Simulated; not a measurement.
# BaTiO3: one crystal by all-electron and frozen-core methods

Does the method matter for BaTiO3? The same cell, functional and mesh are run with LAPW, all electrons, frozen-core PAW and datasets made for this crystal.

Method: DFT PBE, scalar-relativistic.

### 1 Starting point

It takes space group P4mm (No. 99, tetragonal). Conventional cell: a = 4.000 Å, b = 4.000 Å, c = 4.018 Å, α = 90.00°, β = 90.00°, γ = 90.00°. Ba (site symmetry 4mm) is surrounded by 12 O at 2.79 to 2.88 Å. Ti (site symmetry 4mm) has 6 O at 1.87 to 2.15 Å as nearest neighbours. O (site symmetry 4mm) is surrounded by 2 Ti at 1.87 to 2.15 Å. O (site symmetry 2mm) is surrounded by 2 Ti at 2.00 Å and 4 Ba at 2.79 to 2.88 Å.

Structure file:

```
Ba Ti O
1.0
     3.99980    0.00000    0.00000
     0.00000    3.99980    0.00000
     0.00000    0.00000    4.01800
Ba Ti O
1 1 3
Direct
  0.00000 0.00000 0.00000
  0.50000 0.50000 0.48200
  0.50000 0.50000 0.01600
  0.50000 0.00000 0.51500
  0.00000 0.50000 0.51500
```

Structure: COD 2100858, as refined from experiment and not relaxed.

Atoms are numbered in the order of the input: Ba1, Ti2, O3, O4, O5.

### 2 LAPW, all electrons

Input file input.yaml:

```yaml
crystal:
  lattice:
    - [3.9998, 0.0, 0.0]
    - [0.0, 3.9998, 0.0]
    - [0.0, 0.0, 4.018]
  atoms:
    - { symbol: Ba, position: [0.0, 0.0, 0.0] }
    - { symbol: Ti, position: [0.5, 0.5, 0.482] }
    - { symbol: O, position: [0.5, 0.5, 0.016] }
    - { symbol: O, position: [0.5, 0.0, 0.515] }
    - { symbol: O, position: [0.0, 0.5, 0.515] }
kpoints:
  mp_grid: { grid: [7, 7, 7] }
  band_path:
    path:
      - [0.0, 0.0, 0.0]
      - [0.0, 0.5, 0.0]
      - [0.5, 0.5, 0.0]
      - [0.0, 0.0, 0.0]
      - [0.0, 0.0, 0.5]
      - [0.0, 0.5, 0.5]
      - [0.5, 0.5, 0.5]
      - [0.0, 0.0, 0.5]
      - [0.0, 0.5, 0.0]
    npoints: 8
scf:
  occupations: { method: fermi_dirac, width: 0.03 }
hamiltonian:
  xc: pbe
  pseudopotentials: { kind: all_electron, lapw: { basis_error: 0.0005 } }
output:
  forces: true
  stress: true
  eigenvalues: true
  fatbands: true
  populations: true
  dos: { projected: true, de: 0.2, e_range: [-14, 8] }
```

The program printed, shortened:

```text
Ba: projections on atomic orbitals take those of the free atom 1s2 2s2 2p6 3s2 3p6 3d10 4s2 4p6 4d10 5s2 5p6 6s2, of charge +0.00 (hamiltonian.pseudopotentials.projection_atoms)
Ti: projections on atomic orbitals take those of the free atom 1s2 2s2 2p6 3s2 3p6 3d2 4s2, of charge +0.00 (hamiltonian.pseudopotentials.projection_atoms)
O: projections on atomic orbitals take those of the free atom 1s2 2s2 2p4, of charge +0.00 (hamiltonian.pseudopotentials.projection_atoms)
LAPW: plane waves up to 11.177 Å⁻¹, error target 5.0e-4 eV per atom; small_component_spin mean_spin; O in spheres of 0.875 Å, 8 of its electrons in bands, Dirac shells []; Ti in spheres of 0.997 Å, 20 of its electrons in bands, Dirac shells []; Ba in spheres of 1.097 Å, 28 of its [...]
Pseudopotentials: kind: all_electron
Pseudopotential: Ba, LAPW, valence charge 28, Koelling and Harmon's equation, gaussian nucleus
Pseudopotential: Ti, LAPW, valence charge 20, Koelling and Harmon's equation, gaussian nucleus
Pseudopotential: O, LAPW, valence charge 8, Koelling and Harmon's equation, gaussian nucleus
Functional definition: PBE
[...]
Crystal: 5 atoms, lattice volume = 64.282 Å³
Basis set: ecut = 475.9869148799288 eV, 1511 PW (Γ), exchange–correlation at level 2
Bands: 44, of which v1, the nominal top of the filled ones, is band 36 counted from 1 (35 counted from 0)
Symmetry: 8 space group operations
Space group: P4mm (ITA 99), of the structure as read, at distance tolerance 4.0e-5 Å
k-points: 40 of 343 (time reversal used)
[...]
SCF iter   1: F=—  HF=-250765.140767 eV  |F-HF|=—  |Δ(HF+E_count)|=         —  Δρ=1.41e-1  dr2=1.53e1  ethr=2.12e-2  ⟨swp⟩=2.0  Hψ=11370  notcnv=0
[...]
the basis was enlarged: its passes take 2.1 MiB over the memory plan, 2 of 2 planned eigensolver slots
[...]
SCF iter  10: F=-250758.818182 eV  HF=-250758.818182 eV  |F-HF|=5.48e-8  |Δ(HF+E_count)|=   3.29e-6  Δρ=1.09e-5  dr2=8.04e-8  ethr=4.45e-9  ⟨swp⟩=3.0  Hψ=5855  notcnv=0
[...]
NSCF: frozen V_eff on 65 k-points
SCF converged after 10 iterations
Free energy (F): -250758.818182 eV
[...]
E sigma→0 (E₀):  -250758.818182 eV
Fermi energy:    13.171850 eV
[...]
--- Forces (eV/Å), atoms counted from 1 ---
  atom   1  Ba    -0.00000000     0.00000000    -0.09439066
  atom   2  Ti     0.00000000     0.00000000     0.03474288
  atom   3  O      0.00000000    -0.00000000     0.35257050
  atom   4  O     -0.00000000     0.00000000    -0.14641833
  atom   5  O     -0.00000000    -0.00000000    -0.14641833
[...]
--- Stress (GPa, compression-positive) ---
        2.174511       0.000000       0.000000
        0.000000       2.174511       0.000000
        0.000000       0.000000       3.639571
  P = ⅓ Tr σ = 2.6629 GPa (26.629 kbar)
--- Band table (eV; the first three rows and the last of 40) ---
[...]
--- Löwdin populations: 5 sites ---
  site symbol       q [e]
     0     Ba     54.2091
     1     Ti     20.7773
     2      O      8.8662
     3      O      8.8974
     4      O      8.8974
  spilling = 0.003456 (of n_electrons = 102.000000)
```

It took 89 s on 2 threads, shared host.

This run gives: pressure 2.66 GPa; gap 1.83 eV, indirect from A to Γ; largest force 0.353 eV/Å.

At the corners of the path (eV, zero at the valence-band top):

```csv
point,band 33,band 34,band 35,band 36,band 37,band 38,band 39
Γ,-1.17,-0.33,-0.30,-0.30,1.83,2.12,2.12
X,-1.81,-1.69,-0.99,-0.85,2.23,3.52,3.57
M,-1.76,-1.00,-1.00,-0.05,3.59,3.59,3.98
Γ,-1.17,-0.33,-0.30,-0.30,1.83,2.12,2.12
Z,-1.91,-1.90,-0.67,-0.67,1.96,3.62,3.62
R,-1.70,-0.88,-0.86,-0.16,3.56,3.65,3.98
A,-2.35,-0.12,-0.12,0.00,4.20,4.20,4.20
Z,-1.91,-1.90,-0.67,-0.67,1.96,3.62,3.62
X,-1.81,-1.69,-0.99,-0.85,2.23,3.52,3.57
```

States per cell in windows of 1 eV (zero at the valence-band top; grid of 0.20 eV, so sharp peaks spill over the borders):

```csv
from,to,total,O 2p,Ti 3d,Ba 5p
-10,-9,4.54,0.18,0.03,4.20
-9,-8,0.00,0.00,0.00,0.00
-8,-7,0.00,0.00,0.00,0.00
-7,-6,0.00,0.00,0.00,0.00
-6,-5,0.00,0.00,0.00,0.00
-5,-4,0.82,0.62,0.11,0.00
-4,-3,3.71,2.68,0.79,0.03
-3,-2,5.63,4.38,0.82,0.21
-2,-1,3.41,3.00,0.21,0.05
-1,0,4.43,4.14,0.11,0.07
0,1,0.00,0.00,0.00,0.00
1,2,0.01,0.00,0.01,0.00
2,3,1.52,0.19,1.29,0.00
3,4,4.32,0.84,3.28,0.00
4,5,1.23,0.15,0.93,0.00
5,6,1.30,0.21,0.78,0.00
```

### 3 Frozen-core PAW

Changes to input.yaml since step 2:

```diff
@@ -29,3 +29,3 @@
   xc: pbe
-  pseudopotentials: { kind: all_electron, lapw: { basis_error: 0.0005 } }
+  pseudopotentials: { kind: paw }
 output:
@@ -34,4 +34,5 @@
   eigenvalues: true
-  fatbands: true
+  efg: { contact_densities: true }
   populations: true
+  bader: true
   dos: { projected: true, de: 0.2, e_range: [-14, 8] }
```

The program printed:

```text
Ba: output.efg is read without spin–orbit coupling, which moves field gradients at and beside such atoms by some per cent and up to a factor of two; PAW files take it under magnetization.noncollinear and magnetization.spin_orbit
Engine: dft
Pseudopotentials: kind: paw
Pseudopotential: Ba, paw, valence charge 10, recommended cutoff 420 eV (normal)
Pseudopotential: Ti, paw, valence charge 12, recommended cutoff 420 eV (normal)
Pseudopotential: O, paw, valence charge 6, recommended cutoff 420 eV (normal)
[... 1 set-up line as earlier in the session ...]
  parameter kappa = 0.804
  parameter beta = 0.06672455060314922
  exchange = pbe_x(kappa = kappa, mu = beta*pi^2/3)
  correlation = pbe_c(beta = beta)
Crystal: 5 atoms, lattice volume = 64.282 Å³
Basis set: ecut = 420 eV, 1237 PW (Γ), exchange–correlation on 54×54×54 points (8 copies of the dense FFT grid, shifted against one another)
Bands: 25, of which v1, the nominal top of the filled ones, is band 20 counted from 1 (19 counted from 0)
[... 2 set-up lines as earlier in the session ...]
k-points: 40 of 343 (time reversal used)
Non-local potential: Ba, projectors of the file, l = 0: 3, l = 1: 2, l = 2: 2, l = 3: 2
Non-local potential: Ti, projectors of the file, l = 0: 3, l = 1: 2, l = 2: 3, l = 3: 1
Non-local potential: O, projectors of the file, l = 0: 2, l = 1: 2, l = 2: 1
PAW form: soft (Blöchl's): semilocal exchange-correlation on the pseudo side does not see the compensation charge
PAW one-centre angular grid: Ba, 194 points (default); XC on 64 Gauss nodes
PAW one-centre angular grid: Ti, 590 points (default); XC on 64 Gauss nodes
PAW one-centre angular grid: O, 110 points (default); XC on 64 Gauss nodes
Initial density: superposition of atomic densities (neutral atoms: chi_scale 0, normalization atom), corrected by the library's trained network
Initial wavefunctions: pseudopotential atomic-orbital guess
Functional: x = pbe(κ = 0.804, μ = 0.2195149727645171), c = pbe(β = 0.06672455060314922)
SCF iter   1: F=—  HF=-10159.577844 eV  |F-HF|=—  |Δ(HF+E_count)|=         —  Δρ=1.61e-3  dr2=1.06e-3  ethr=1.77e-3  ⟨swp⟩=6.1  Hψ=5004  notcnv=0
preconditioner: auto → Resta (q_TF=auto, 2.521 Å⁻¹)  ε∞=5.8  [insulator: Δε(μ)=1.918 eV  Ē_g=11.919 eV  σ=0.030 eV  W_gap=1.00  n_scr=18 (ndim 8)  ℏωp=26.2 eV  f_vac=0.000  D(μ)=0.00/eV (n_scr^D=0)  ε∞_Penn≈5.8]
SCF iter   2: F=—  HF=-10159.578146 eV  |F-HF|=—  |Δ(HF+E_count)|=   3.02e-4  Δρ=7.87e-4  dr2=2.75e-4  ethr=2.64e-6  ⟨swp⟩=2.0  Hψ=2031  notcnv=0  defer=2
SCF iter   3: F=—  HF=-10159.578287 eV  |F-HF|=—  |Δ(HF+E_count)|=   1.41e-4  Δρ=1.10e-4  dr2=1.38e-5  ethr=6.88e-7  ⟨swp⟩=2.7  Hψ=1413  notcnv=0  defer=2
SCF iter   4: F=—  HF=-10159.577670 eV  |F-HF|=—  |Δ(HF+E_count)|=   6.16e-4  Δρ=5.06e-5  dr2=1.53e-6  ethr=3.45e-8  ⟨swp⟩=2.0  Hψ=1739  notcnv=0  defer=2
SCF iter   5: F=—  HF=-10159.577670 eV  |F-HF|=—  |Δ(HF+E_count)|=   3.64e-8  Δρ=1.65e-5  dr2=1.23e-7  ethr=3.84e-9  ⟨swp⟩=2.1  Hψ=1694  notcnv=0  defer=2
SCF iter   6: F=-10159.577670 eV  HF=-10159.577670 eV  |F-HF|=1.84e-9  |Δ(HF+E_count)|=   4.44e-9  Δρ=3.53e-6  dr2=5.58e-9  ethr=2.50e-10  ⟨swp⟩=8.4  Hψ=4627  notcnv=0
SCF 1 converged in 6 iterations: F = -10159.577670 eV  dr2 = 5.58e-9
NSCF: frozen V_eff on 65 k-points
SCF converged after 6 iterations
Free energy (F): -10159.577670 eV
Harris-Foulkes:  -10159.577670 eV  (|F-HF|=1.84e-9)
Internal energy: -10159.577670 eV  (E = F + TS)
E sigma→0 (E₀):  -10159.577670 eV
Fermi energy:    11.227786 eV
--- Per-component energies (eV) ---
  E_band       = -141.159642
  E_kinetic    = 970.361956
  E_local      = -2103.227911  (includes V_loc(G=0)·N_el)
  E_nonlocal   = 203.616153
  E_hartree    = 821.700268
  E_xc         = -491.572788
  E_vxc        = -546.278311  (∫ρ·V_xc dr)
  E_paw        = -6744.605525  (= ΣΔE_a)
  E_vpaw       = -309.040420  (= ΣTr[D̂ρ^β])
  E_aug_tail   = 0.007424  (compensation charges beyond the density's cutoff)
  E_ewald      = -2815.857247
  E_smearing   = -0.000000  (= −TS)
  E_closure    = -0.000000  (closes the sum)
  Σ components = -10159.577670   (vs F -10159.577670, Δ=0.00e0)
--- Forces (eV/Å), atoms counted from 1 ---
  atom   1  Ba    -0.00000000     0.00000000    -0.09479502
  atom   2  Ti     0.00000000     0.00000000     0.03674298
  atom   3  O      0.00000000     0.00000000     0.35137096
  atom   4  O     -0.00000000    -0.00000000    -0.14665316
  atom   5  O     -0.00000000    -0.00000000    -0.14665316
  max |Σ_I F_I| component: 1.26e-5 eV/Å
--- Stress (GPa, compression-positive) ---
        2.163986       0.000000       0.000000
        0.000000       2.163986       0.000000
        0.000000       0.000000       3.651842
  P = ⅓ Tr σ = 2.6599 GPa (26.599 kbar)
--- PAW observables at the nuclei: V_zz in 10²¹ V/m², potentials from the cell's mean, atoms counted from 1 ---
  atom   1  Ba V_zz =    -0.458272   η = 0.0000   by run symmetry: allowed
            electrostatic potential = -9627.893578 V   contact ρ = 2065457.807227 e/Å³
  atom   2  Ti V_zz =    -0.117817   η = 0.0000   by run symmetry: allowed
            electrostatic potential = -2530.167958 V   contact ρ = 56791.156120 e/Å³
  atom   3  O  V_zz =    +1.728211   η = 0.0000   by run symmetry: allowed
            electrostatic potential = -627.959211 V   contact ρ = 2157.650038 e/Å³
  atom   4  O  V_zz =    +2.811886   η = 0.0311   by run symmetry: allowed
            electrostatic potential = -628.066844 V   contact ρ = 2157.375686 e/Å³
  atom   5  O  V_zz =    +2.811886   η = 0.0311   by run symmetry: allowed
            electrostatic potential = -628.066844 V   contact ρ = 2157.375686 e/Å³
--- Band table (eV; the first three rows and the last of 40) ---
  k-point 0: bands = ["-46.1778", "-22.4434", "-22.3996", "-22.3996", "-14.3832", "-6.5699", "-5.9366", "-5.8488", "0.4227", "0.4227", "0.4278", "8.0073", "8.0156", "8.0156", "9.0161", "9.0161", "9.1513", "9.9933", "10.0247", "10.0247", "12.1585", "12.4484", "12.4484", "14.3662", "14.5110"]
  k-point 1: bands = ["-46.1776", "-22.4529", "-22.3993", "-22.3993", "-14.3616", "-6.5677", "-5.9358", "-5.8429", "0.4522", "0.4522", "0.5091", "7.6599", "7.9557", "7.9557", "8.8198", "8.8198", "8.9904", "9.5848", "9.9474", "9.9474", "12.1819", "12.7659", "12.7659", "14.3648", "14.9919"]
  k-point 2: bands = ["-46.1773", "-22.4741", "-22.3984", "-22.3984", "-14.3122", "-6.6366", "-5.8468", "-5.8294", "0.5206", "0.5206", "0.6896", "6.9138", "7.7732", "7.7732", "8.5158", "8.5158", "8.6694", "8.9066", "9.7858", "9.7858", "12.2357", "13.4044", "13.4044", "14.3642", "15.8113"]
  k-point 39: bands = ["-46.1754", "-22.4852", "-22.4434", "-22.4433", "-14.1294", "-5.8182", "-5.6879", "-5.6475", "-0.2297", "-0.2134", "-0.1063", "5.9727", "6.5914", "6.6407", "7.7354", "7.9047", "7.9399", "10.0727", "10.1028", "10.2207", "14.4207", "14.4331", "14.4414", "17.0122", "17.2963"]
--- Löwdin populations: 5 sites ---
  site symbol       q [e]
     0     Ba      8.2269
     1     Ti     10.7924
     2      O      6.8537
     3      O      6.8853
     4      O      6.8853
  spilling = 0.008909 (of n_electrons = 40.000000)
--- Bader charges: 5 sites ---
  site symbol  charge [e]  shift [e]
     0     Ba      1.5339     0.0000
     1     Ti      2.2084     0.0032
     2      O     -1.2318     0.0015
     3      O     -1.2553     0.0009
     4      O     -1.2553     0.0009
  estimated error of the sums over rays = 4.4e-4 e
```

Run time: 37 s. Hardware: 2 threads, shared host.

Read from it: pressure 2.66 GPa; gap 1.84 eV, indirect from A to Γ; largest force 0.351 eV/Å; Vzz Ba1 -0.46 (η = 0.00), Ti2 -0.12 (η = 0.00), O3 1.73 (η = 0.00), O4 2.81 (η = 0.03) (10²¹ V/m²).

```csv
atom,Bader charge (e),basin volume (Å³)
Ba1,+1.53,20.40
Ti2,+2.21,7.22
O3,-1.23,12.16
O4,-1.26,12.25
```

(Part 1 of 2 ends here.)
